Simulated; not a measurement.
# SiNi: convergence and cost

This session on SiNi sets out to test the occupation rule and width.

Computed with an electronic-structure code (DFT PBE, scalar-relativistic, plane waves, PAW, unless a step's input says otherwise).

3 further runs of the same task are left out: 2 for a known fault of the program, 1 set aside as unsound or not needed. Runs told in other sessions of the task aren't counted.

## (1) The structure to begin with

Symmetry: Pmmn, No. 59, orthorhombic system. Conventional cell: a = 3.027 Å, b = 3.273 Å, c = 4.698 Å, α = 90.00°, β = 90.00°, γ = 90.00°. Si (site symmetry mm2) is surrounded by 6 Ni at 2.34 to 2.40 Å and 4 Si at 2.68 Å. Around Ni (site symmetry mm2) lie 6 Si at 2.34 to 2.40 Å and 4 Ni at 2.67 Å.

Structure file:

```
Si Ni
1.0
     3.02662    0.00000    0.00000
     0.00000    3.27350    0.00000
     0.00000    0.00000    4.69776
Si Ni
2 2
Direct
  0.50000 0.50000 0.84230
  0.00000 0.00000 0.15770
  0.50000 0.50000 0.34422
  0.00000 0.00000 0.65578
```

Source of the structure: the Crystallography Open Database. It is taken as it stands there.

## (2) The base run, which the others are set against

input.yaml reads:

```yaml
crystal:
  lattice:
    - [3.02662, 0.0, 0.0]
    - [0.0, 3.2735, 0.0]
    - [0.0, 0.0, 4.69776]
  atoms:
    - { symbol: Si, position: [0.5, 0.5, 0.8423] }
    - { symbol: Si, position: [0.0, 0.0, 0.1577] }
    - { symbol: Ni, position: [0.5, 0.5, 0.34422] }
    - { symbol: Ni, position: [0.0, 0.0, 0.65578] }
basis:
  ecutwfc: 420
kpoints:
  mp_grid: { grid: [14, 12, 10] }
hamiltonian:
  xc: pbe
scf:
  occupations: { method: gaussian, width: 0.1 }
output:
  forces: true
  stress: true
  eigenvalues: true
  populations: true
  write_density: true
  write_potential: true
  elf: true
  volumetric_format: npy
```

Its results, from an earlier run: -3238.2180 eV/atom at zero smearing, pressure 1.12 GPa, largest force 0.125 eV/Å, no gap on the mesh, in 7 SCF cycles and 25 s.

## (3) Occupation rule and width set to Gaussian 0.02 eV

input.yaml, as its differences from that of step 2:

```diff
@@ -17,3 +17,3 @@
 scf:
-  occupations: { method: gaussian, width: 0.1 }
+  occupations: { method: gaussian, width: 0.02 }
 output:
@@ -22,6 +22 @@
   eigenvalues: true
-  populations: true
-  write_density: true
-  write_potential: true
-  elf: true
-  volumetric_format: npy
```

Run with:

```sh
$ dft run input.yaml --threads 1 --pin off --max-ram 2560MiB --backend cpu --events-out ev --progress --plain --runs-dir out
```

What it wrote, cut to the lines that bear on the results:

```text
Warning: RAYON_NUM_THREADS=1 ignored (pool sized by the plan → 1); use --threads N
[...]
Pseudopotentials: kind: paw
Pseudopotential: Si, paw, valence charge 4, recommended cutoff 420 eV (normal), Si.paw
Pseudopotential: Ni, paw, valence charge 18, recommended cutoff 420 eV (normal), Ni.paw
Functional definition: PBE
[...]
Crystal: 4 atoms, lattice volume = 46.544 Å³
Basis set: ecut = 420 eV, 915 PW (Γ), exchange–correlation on 48×48×64 points (8 copies of the dense FFT grid, shifted against one another)
Bands: 27, of which v1, the nominal top of the filled ones, is band 22 counted from 1 (21 counted from 0)
Symmetry: 8 space group operations
Space group: Pmmn (ITA 59), of the structure as read, at distance tolerance 3.6e-5 Å
k-points: 336 of 1680
[...]
SCF iter   1: F=—  HF=-12952.873467 eV  |F-HF|=—  |Δ(HF+E_count)|=         —  Δρ=4.89e-3  dr2=4.33e-3  ethr=1.77e-3  ⟨swp⟩=6.1  Hψ=39787  notcnv=0
[...]
SCF iter   7: F=-12952.872254 eV  HF=-12952.872254 eV  |F-HF|=3.93e-9  |Δ(HF+E_count)|=   1.87e-8  Δρ=3.84e-6  dr2=4.19e-9  ethr=2.27e-10  ⟨swp⟩=6.7  Hψ=37643  notcnv=0
[...]
SCF converged after 7 iterations
Free energy (F): -12952.872254 eV
[...]
E sigma→0 (E₀):  -12952.872106 eV
Entropy (-TS):   -0.000296 eV (-0.074 meV/atom)
Fermi energy:    15.721217 eV
[...]
--- Forces (eV/Å), atoms counted from 1 ---
  atom   1  Si    -0.00000000    -0.00000000     0.10920152
  atom   2  Si     0.00000000     0.00000000    -0.10920152
  atom   3  Ni     0.00000000     0.00000000    -0.12571716
  atom   4  Ni    -0.00000000    -0.00000000     0.12571716
[...]
--- Stress (GPa, compression-positive) ---
        1.178901       0.000000       0.000000
        0.000000       0.841220       0.000000
        0.000000       0.000000       1.273629
  P = ⅓ Tr σ = 1.0979 GPa (10.979 kbar)
--- Band table (eV; the first three rows and the last of 336) ---
  k-point 0: bands = ["-88.2150", "-88.2064", "-48.7371", "-48.7114", "-48.6146", "-48.5795", "-48.5427", "-48.5140", "1.8769", "7.6112", "9.2451", "11.5913", "12.2016", "12.7556", "12.9040", "13.0346", "13.1457", "13.1576", "13.4225", "13.7889", "13.7945", "14.6343", "16.4673", [...]
[...]
```

Wall time 18 s (1 thread of Arm Neoverse V2, shared host); peak memory 0.55 GiB.

This run gives -3238.2180 eV/atom at zero smearing, pressure 1.10 GPa, largest force 0.126 eV/Å and no gap on the mesh.

## (4) Occupation rule and width set to Fermi–Dirac 0.02 eV

input.yaml, as its differences from that of step 3:

```diff
@@ -17,3 +17,3 @@
 scf:
-  occupations: { method: gaussian, width: 0.02 }
+  occupations: { method: fermi_dirac, width: 0.02 }
 output:
```

Run with:

```sh
$ dft run input.yaml --threads 1 --pin off --max-ram 2560MiB --backend cpu --events-out ev --progress --plain --runs-dir out
```

What it wrote, cut to the lines that bear on the results:

```text
Warning: RAYON_NUM_THREADS=1 ignored (pool sized by the plan → 1); use --threads N
[...]
[... 4 set-up lines as earlier in the session ...]
[...]
Crystal: 4 atoms, lattice volume = 46.544 Å³
Basis set: ecut = 420 eV, 915 PW (Γ), exchange–correlation on 48×48×64 points (8 copies of the dense FFT grid, shifted against one another)
Bands: 27, of which v1, the nominal top of the filled ones, is band 22 counted from 1 (21 counted from 0)
[... 2 set-up lines as earlier in the session ...]
k-points: 336 of 1680
[...]
SCF iter   1: F=—  HF=-12952.874191 eV  |F-HF|=—  |Δ(HF+E_count)|=         —  Δρ=4.86e-3  dr2=4.30e-3  ethr=1.77e-3  ⟨swp⟩=6.1  Hψ=39787  notcnv=0
[...]
SCF iter   7: F=-12952.872980 eV  HF=-12952.872980 eV  |F-HF|=4.01e-9  |Δ(HF+E_count)|=   1.98e-8  Δρ=3.90e-6  dr2=4.28e-9  ethr=2.27e-10  ⟨swp⟩=6.0  Hψ=36250  notcnv=0
[...]
SCF converged after 7 iterations
Free energy (F): -12952.872980 eV
[...]
E sigma→0 (E₀):  -12952.872170 eV
Entropy (-TS):   -0.001619 eV (-0.405 meV/atom)
Fermi energy:    15.721773 eV
[...]
--- Forces (eV/Å), atoms counted from 1 ---
  atom   1  Si    -0.00000000    -0.00000000     0.10654643
  atom   2  Si     0.00000000     0.00000000    -0.10654643
  atom   3  Ni     0.00000000     0.00000000    -0.12487352
  atom   4  Ni    -0.00000000    -0.00000000     0.12487352
[...]
--- Stress (GPa, compression-positive) ---
        1.261648       0.000000       0.000000
        0.000000       0.782333       0.000000
        0.000000       0.000000       1.283876
  P = ⅓ Tr σ = 1.1093 GPa (11.093 kbar)
--- Band table (eV; the first three rows and the last of 336) ---
[... band rows left out ...]
[...]
```

It took 18 s on 1 thread of Arm Neoverse V2, shared host; peak memory 0.55 GiB.

Result: -3238.2180 eV/atom at zero smearing, pressure 1.11 GPa, largest force 0.125 eV/Å and no gap on the mesh.

## (5) Occupation rule and width set to Fermi–Dirac 0.1 eV

input.yaml, as its differences from that of step 4:

```diff
@@ -17,3 +17,3 @@
 scf:
-  occupations: { method: fermi_dirac, width: 0.02 }
+  occupations: { method: fermi_dirac, width: 0.1 }
 output:
```

Run with:

```sh
$ dft run input.yaml --threads 1 --pin off --max-ram 2560MiB --backend cpu --events-out ev --progress --plain --runs-dir out
```

What it wrote, cut to the lines that bear on the results:

```text
Warning: RAYON_NUM_THREADS=1 ignored (pool sized by the plan → 1); use --threads N
[...]
[... 4 set-up lines as earlier in the session ...]
[...]
Crystal: 4 atoms, lattice volume = 46.544 Å³
Basis set: ecut = 420 eV, 915 PW (Γ), exchange–correlation on 48×48×64 points (8 copies of the dense FFT grid, shifted against one another)
Bands: 27, of which v1, the nominal top of the filled ones, is band 22 counted from 1 (21 counted from 0)
[... 2 set-up lines as earlier in the session ...]
k-points: 336 of 1680
[...]
SCF iter   1: F=—  HF=-12952.893050 eV  |F-HF|=—  |Δ(HF+E_count)|=         —  Δρ=4.86e-3  dr2=4.12e-3  ethr=1.77e-3  ⟨swp⟩=5.3  Hψ=38059  notcnv=0
[...]
SCF iter   7: F=-12952.891731 eV  HF=-12952.891731 eV  |F-HF|=4.82e-9  |Δ(HF+E_count)|=   2.12e-8  Δρ=4.14e-6  dr2=4.87e-9  ethr=2.27e-10  ⟨swp⟩=4.3  Hψ=33598  notcnv=0
[...]
SCF converged after 7 iterations
Free energy (F): -12952.891731 eV
[...]
E sigma→0 (E₀):  -12952.872455 eV
Entropy (-TS):   -0.038553 eV (-9.638 meV/atom)
Fermi energy:    15.703386 eV
[...]
--- Forces (eV/Å), atoms counted from 1 ---
  atom   1  Si    -0.00000000    -0.00000000     0.10425384
  atom   2  Si     0.00000000     0.00000000    -0.10425384
  atom   3  Ni     0.00000000     0.00000000    -0.12849741
  atom   4  Ni    -0.00000000    -0.00000000     0.12849741
[...]
--- Stress (GPa, compression-positive) ---
        1.145947       0.000000       0.000000
        0.000000       0.978919       0.000000
        0.000000       0.000000       1.414996
  P = ⅓ Tr σ = 1.1800 GPa (11.800 kbar)
--- Band table (eV; the first three rows and the last of 336) ---
[... band rows left out ...]
[...]
```

It took 17 s on 1 thread of Arm Neoverse V2, shared host; peak memory 0.55 GiB.

Read-out: -3238.2181 eV/atom at zero smearing, pressure 1.18 GPa, largest force 0.128 eV/Å and no gap on the mesh.

## (6) Occupation rule and width set to Fermi–Dirac 0.5 eV

input.yaml, as its differences from that of step 5:

```diff
@@ -17,3 +17,3 @@
 scf:
-  occupations: { method: fermi_dirac, width: 0.1 }
+  occupations: { method: fermi_dirac, width: 0.5 }
 output:
```

Run with:

```sh
$ dft run input.yaml --threads 1 --pin off --max-ram 2560MiB --backend cpu --events-out ev --progress --plain --runs-dir out
```

What it wrote, cut to the lines that bear on the results:

```text
Warning: RAYON_NUM_THREADS=1 ignored (pool sized by the plan → 1); use --threads N
band count auto-derived: 30 (N_el = 44.0; filled up to band 22; 27 by the electrons, moments and atoms)
[...]
[... 4 set-up lines as earlier in the session ...]
[...]
Crystal: 4 atoms, lattice volume = 46.544 Å³
Basis set: ecut = 420 eV, 915 PW (Γ), exchange–correlation on 48×48×64 points (8 copies of the dense FFT grid, shifted against one another)
Bands: 30, of which v1, the nominal top of the filled ones, is band 22 counted from 1 (21 counted from 0)
[... 2 set-up lines as earlier in the session ...]
k-points: 336 of 1680
[...]
SCF iter   1: F=—  HF=-12953.459532 eV  |F-HF|=—  |Δ(HF+E_count)|=         —  Δρ=9.09e-3  dr2=3.49e-2  ethr=1.77e-3  ⟨swp⟩=5.2  Hψ=41384  notcnv=0
[...]
SCF iter   7: F=-12953.453439 eV  HF=-12953.453439 eV  |F-HF|=3.52e-8  |Δ(HF+E_count)|=   6.14e-8  Δρ=9.17e-6  dr2=3.16e-8  ethr=2.27e-10  ⟨swp⟩=5.2  Hψ=43461  notcnv=0
[...]
SCF converged after 7 iterations
Free energy (F): -12953.453439 eV
[...]
E sigma→0 (E₀):  -12952.750913 eV
Entropy (-TS):   -1.405052 eV (-351.263 meV/atom)
Fermi energy:    15.662248 eV
[...]
--- Forces (eV/Å), atoms counted from 1 ---
  atom   1  Si    -0.00000000    -0.00000000     0.32669308
  atom   2  Si     0.00000000     0.00000000    -0.32669308
  atom   3  Ni    -0.00000000     0.00000000    -0.05102301
  atom   4  Ni     0.00000000    -0.00000000     0.05102301
[...]
--- Stress (GPa, compression-positive) ---
        4.450996       0.000000       0.000000
        0.000000       4.690557       0.000000
        0.000000       0.000000       5.545429
  P = ⅓ Tr σ = 4.8957 GPa (48.957 kbar)
--- Band table (eV; the first three rows and the last of 336) ---
[...]
```

Run time: 19 s. Hardware: 1 thread of Arm Neoverse V2, shared host; peak memory 0.58 GiB.

This run gives -3238.1877 eV/atom at zero smearing, pressure 4.90 GPa, largest force 0.327 eV/Å and no gap on the mesh.

## (7) Occupation rule and width set to Methfessel–Paxton 0.1 eV

input.yaml, as its differences from that of step 6:

```diff
@@ -17,3 +17,3 @@
 scf:
-  occupations: { method: fermi_dirac, width: 0.5 }
+  occupations: { method: methfessel_paxton, width: 0.1 }
 output:
```

Run with:

```sh
$ dft run input.yaml --threads 1 --pin off --max-ram 2560MiB --backend cpu --events-out ev --progress --plain --runs-dir out
```

What it wrote, cut to the lines that bear on the results:

```text
[...]
SCF converged after 7 iterations
Stability not checked: this state was not tested for a lower state beside it, because cold or Methfessel-Paxton smearing, or corrected tetrahedra, fill the levels in a way that the test cannot read (fill_not_monotonic; see scf.lower_state_search)
Free energy (F): -12952.872197 eV
[...]
E sigma→0 (E₀):  -12952.872234 eV
Entropy (-TS):   0.000146 eV (0.037 meV/atom)
Fermi energy:    15.723580 eV
[...]
--- Forces (eV/Å), atoms counted from 1 ---
  atom   1  Si    -0.00000000    -0.00000000     0.10468683
  atom   2  Si     0.00000000     0.00000000    -0.10468683
  atom   3  Ni     0.00000000     0.00000000    -0.12468415
  atom   4  Ni    -0.00000000    -0.00000000     0.12468415
[...]
--- Stress (GPa, compression-positive) ---
        1.311870       0.000000       0.000000
        0.000000       0.738669       0.000000
        0.000000       0.000000       1.293607
  P = ⅓ Tr σ = 1.1147 GPa (11.147 kbar)
--- Band table (eV; the first three rows and the last of 336) ---
  k-point 0: bands = ["-88.2154", "-88.2067", "-48.7375", "-48.7118", "-48.6154", "-48.5802", "-48.5424", "-48.5137", "1.8767", "7.6115", "9.2452", "11.5914", "12.2010", "12.7555", "12.9039", "13.0343", "13.1457", "13.1571", "13.4225", "13.7888", "13.7943", "14.6342", "16.4672", [...]
[...]
```

It took 17 s on 1 thread of Arm Neoverse V2, shared host; peak memory 0.55 GiB.

Read-out: -3238.2181 eV/atom at zero smearing, pressure 1.11 GPa, largest force 0.125 eV/Å and no gap on the mesh.

## (8) Occupation rule and width: Methfessel–Paxton 0.2 eV

input.yaml, as its differences from that of step 7:

```diff
@@ -17,3 +17,3 @@
 scf:
-  occupations: { method: methfessel_paxton, width: 0.1 }
+  occupations: { method: methfessel_paxton, width: 0.2 }
 output:
```

Run with:

```sh
$ dft run input.yaml --threads 1 --pin off --max-ram 2560MiB --backend cpu --events-out ev --progress --plain --runs-dir out
```

What it wrote, cut to the lines that bear on the results:

```text
[...]
SCF converged after 7 iterations
Stability not checked: this state was not tested for a lower state beside it, because cold or Methfessel-Paxton smearing, or corrected tetrahedra, fill the levels in a way that the test cannot read (fill_not_monotonic; see scf.lower_state_search)
Free energy (F): -12952.872204 eV
[...]
E sigma→0 (E₀):  -12952.872142 eV
Entropy (-TS):   -0.000250 eV (-0.062 meV/atom)
Fermi energy:    15.725194 eV
[...]
--- Forces (eV/Å), atoms counted from 1 ---
  atom   1  Si    -0.00000000    -0.00000000     0.09973793
  atom   2  Si     0.00000000     0.00000000    -0.09973793
  atom   3  Ni     0.00000000     0.00000000    -0.12353793
  atom   4  Ni    -0.00000000    -0.00000000     0.12353793
[...]
--- Stress (GPa, compression-positive) ---
        1.229843       0.000000       0.000000
        0.000000       0.788322       0.000000
        0.000000       0.000000       1.284496
  P = ⅓ Tr σ = 1.1009 GPa (11.009 kbar)
--- Band table (eV; the first three rows and the last of 336) ---
  k-point 0: bands = ["-88.2175", "-88.2089", "-48.7399", "-48.7141", "-48.6171", "-48.5819", "-48.5446", "-48.5159", "1.8766", "7.6117", "9.2452", "11.5905", "12.1998", "12.7537", "12.9024", "13.0330", "13.1444", "13.1557", "13.4206", "13.7872", "13.7928", "14.6339", "16.4670", [...]
[...]
```

Wall time 17 s (1 thread of Arm Neoverse V2, shared host); peak memory 0.55 GiB.

Read-out: -3238.2180 eV/atom at zero smearing, pressure 1.10 GPa, largest force 0.124 eV/Å and no gap on the mesh.

## (9) Occupation rule and width set to Methfessel–Paxton 0.3 eV

input.yaml, as its differences from that of step 8:

```diff
@@ -17,3 +17,3 @@
 scf:
-  occupations: { method: methfessel_paxton, width: 0.2 }
+  occupations: { method: methfessel_paxton, width: 0.3 }
 output:
```

Run with:

```sh
$ dft run input.yaml --threads 1 --pin off --max-ram 2560MiB --backend cpu --events-out ev --progress --plain --runs-dir out
```

What it wrote, cut to the lines that bear on the results:

```text
Warning: RAYON_NUM_THREADS=1 ignored (pool sized by the plan → 1); use --threads N
[...]
[... 4 set-up lines as earlier in the session ...]
[...]
Crystal: 4 atoms, lattice volume = 46.544 Å³
Basis set: ecut = 420 eV, 915 PW (Γ), exchange–correlation on 48×48×64 points (8 copies of the dense FFT grid, shifted against one another)
Bands: 27, of which v1, the nominal top of the filled ones, is band 22 counted from 1 (21 counted from 0)
[... 2 set-up lines as earlier in the session ...]
k-points: 336 of 1680
[...]
SCF iter   1: F=—  HF=-12952.873475 eV  |F-HF|=—  |Δ(HF+E_count)|=         —  Δρ=4.85e-3  dr2=4.20e-3  ethr=1.77e-3  ⟨swp⟩=5.1  Hψ=36366  notcnv=0
[...]
SCF converged after 7 iterations
Stability not checked: this state was not tested for a lower state beside it, because cold or Methfessel-Paxton smearing, or corrected tetrahedra, fill the levels in a way that the test cannot read (fill_not_monotonic; see scf.lower_state_search)
Free energy (F): -12952.872255 eV
[...]
E sigma→0 (E₀):  -12952.872285 eV
Entropy (-TS):   0.000121 eV (0.030 meV/atom)
Fermi energy:    15.722887 eV
[...]
--- Forces (eV/Å), atoms counted from 1 ---
  atom   1  Si    -0.00000000    -0.00000000     0.09656165
  atom   2  Si     0.00000000     0.00000000    -0.09656165
  atom   3  Ni     0.00000000     0.00000000    -0.12355512
  atom   4  Ni    -0.00000000    -0.00000000     0.12355512
[...]
--- Stress (GPa, compression-positive) ---
        1.087821       0.000000       0.000000
        0.000000       0.865378       0.000000
        0.000000       0.000000       1.307256
  P = ⅓ Tr σ = 1.0868 GPa (10.868 kbar)
--- Band table (eV; the first three rows and the last of 336) ---
[... band rows left out ...]
[...]
```

It took 17 s on 1 thread of Arm Neoverse V2, shared host; peak memory 0.55 GiB.

This run gives -3238.2181 eV/atom at zero smearing, pressure 1.09 GPa, largest force 0.124 eV/Å and no gap on the mesh.

## (10) Occupation rule and width set to Methfessel–Paxton 0.5 eV

input.yaml, as its differences from that of step 9:

```diff
@@ -17,3 +17,3 @@
 scf:
-  occupations: { method: methfessel_paxton, width: 0.3 }
+  occupations: { method: methfessel_paxton, width: 0.5 }
 output:
```

Run with:

```sh
$ dft run input.yaml --threads 1 --pin off --max-ram 2560MiB --backend cpu --events-out ev --progress --plain --runs-dir out
```

What it wrote, cut to the lines that bear on the results:

```text
[...]
SCF converged after 7 iterations
Stability not checked: this state was not tested for a lower state beside it, because cold or Methfessel-Paxton smearing, or corrected tetrahedra, fill the levels in a way that the test cannot read (fill_not_monotonic; see scf.lower_state_search)
Free energy (F): -12952.872139 eV
[...]
E sigma→0 (E₀):  -12952.872365 eV
Entropy (-TS):   0.000907 eV (0.227 meV/atom)
Fermi energy:    15.704484 eV
[...]
--- Forces (eV/Å), atoms counted from 1 ---
  atom   1  Si    -0.00000000    -0.00000000     0.09581740
  atom   2  Si     0.00000000     0.00000000    -0.09581740
  atom   3  Ni     0.00000000     0.00000000    -0.12930132
  atom   4  Ni    -0.00000000    -0.00000000     0.12930132
[...]
--- Stress (GPa, compression-positive) ---
        0.870564       0.000000       0.000000
        0.000000       0.970606       0.000000
        0.000000       0.000000       1.387073
  P = ⅓ Tr σ = 1.0761 GPa (10.761 kbar)
--- Band table (eV; the first three rows and the last of 336) ---
[...]
```

Wall time 17 s (1 thread of Arm Neoverse V2, shared host); peak memory 0.56 GiB.

This run gives -3238.2181 eV/atom at zero smearing, pressure 1.08 GPa, largest force 0.129 eV/Å and no gap on the mesh.

## (11) Occupation rule and width: cold 0.01 eV

input.yaml, as its differences from that of step 10:

```diff
@@ -17,3 +17,3 @@
 scf:
-  occupations: { method: methfessel_paxton, width: 0.5 }
+  occupations: { method: cold, width: 0.01 }
 output:
```

Run with:

```sh
$ dft run input.yaml --threads 1 --pin off --max-ram 2560MiB --backend cpu --events-out ev --progress --plain --runs-dir out
```

What it wrote, cut to the lines that bear on the results:

```text
[...]
SCF converged after 6 iterations
Stability not checked: this state was not tested for a lower state beside it, because cold or Methfessel-Paxton smearing, or corrected tetrahedra, fill the levels in a way that the test cannot read (fill_not_monotonic; see scf.lower_state_search)
Free energy (F): -12952.872102 eV
[...]
E sigma→0 (E₀):  -12952.872104 eV
Entropy (-TS):   0.000004 eV (0.001 meV/atom)
Fermi energy:    15.720346 eV
[...]
--- Forces (eV/Å), atoms counted from 1 ---
  atom   1  Si    -0.00000000    -0.00000000     0.10840302
  atom   2  Si     0.00000000     0.00000000    -0.10840302
  atom   3  Ni     0.00000000     0.00000000    -0.12801653
  atom   4  Ni    -0.00000000    -0.00000000     0.12801653
[...]
--- Stress (GPa, compression-positive) ---
        1.025566       0.000000       0.000000
        0.000000       0.919835       0.000000
        0.000000       0.000000       1.300197
  P = ⅓ Tr σ = 1.0819 GPa (10.819 kbar)
--- Band table (eV; the first three rows and the last of 336) ---
  k-point 0: bands = ["-88.2148", "-88.2061", "-48.7369", "-48.7112", "-48.6136", "-48.5785", "-48.5432", "-48.5145", "1.8768", "7.6112", "9.2451", "11.5915", "12.2020", "12.7554", "12.9042", "13.0346", "13.1458", "13.1582", "13.4223", "13.7892", "13.7948", "14.6344", "16.4671", [...]
[...]
```

It took 17 s on 1 thread of Arm Neoverse V2, shared host; peak memory 0.55 GiB.

Read-out: -3238.2180 eV/atom at zero smearing, pressure 1.08 GPa, largest force 0.128 eV/Å and no gap on the mesh.

(Part 1 of 2 ends here.)
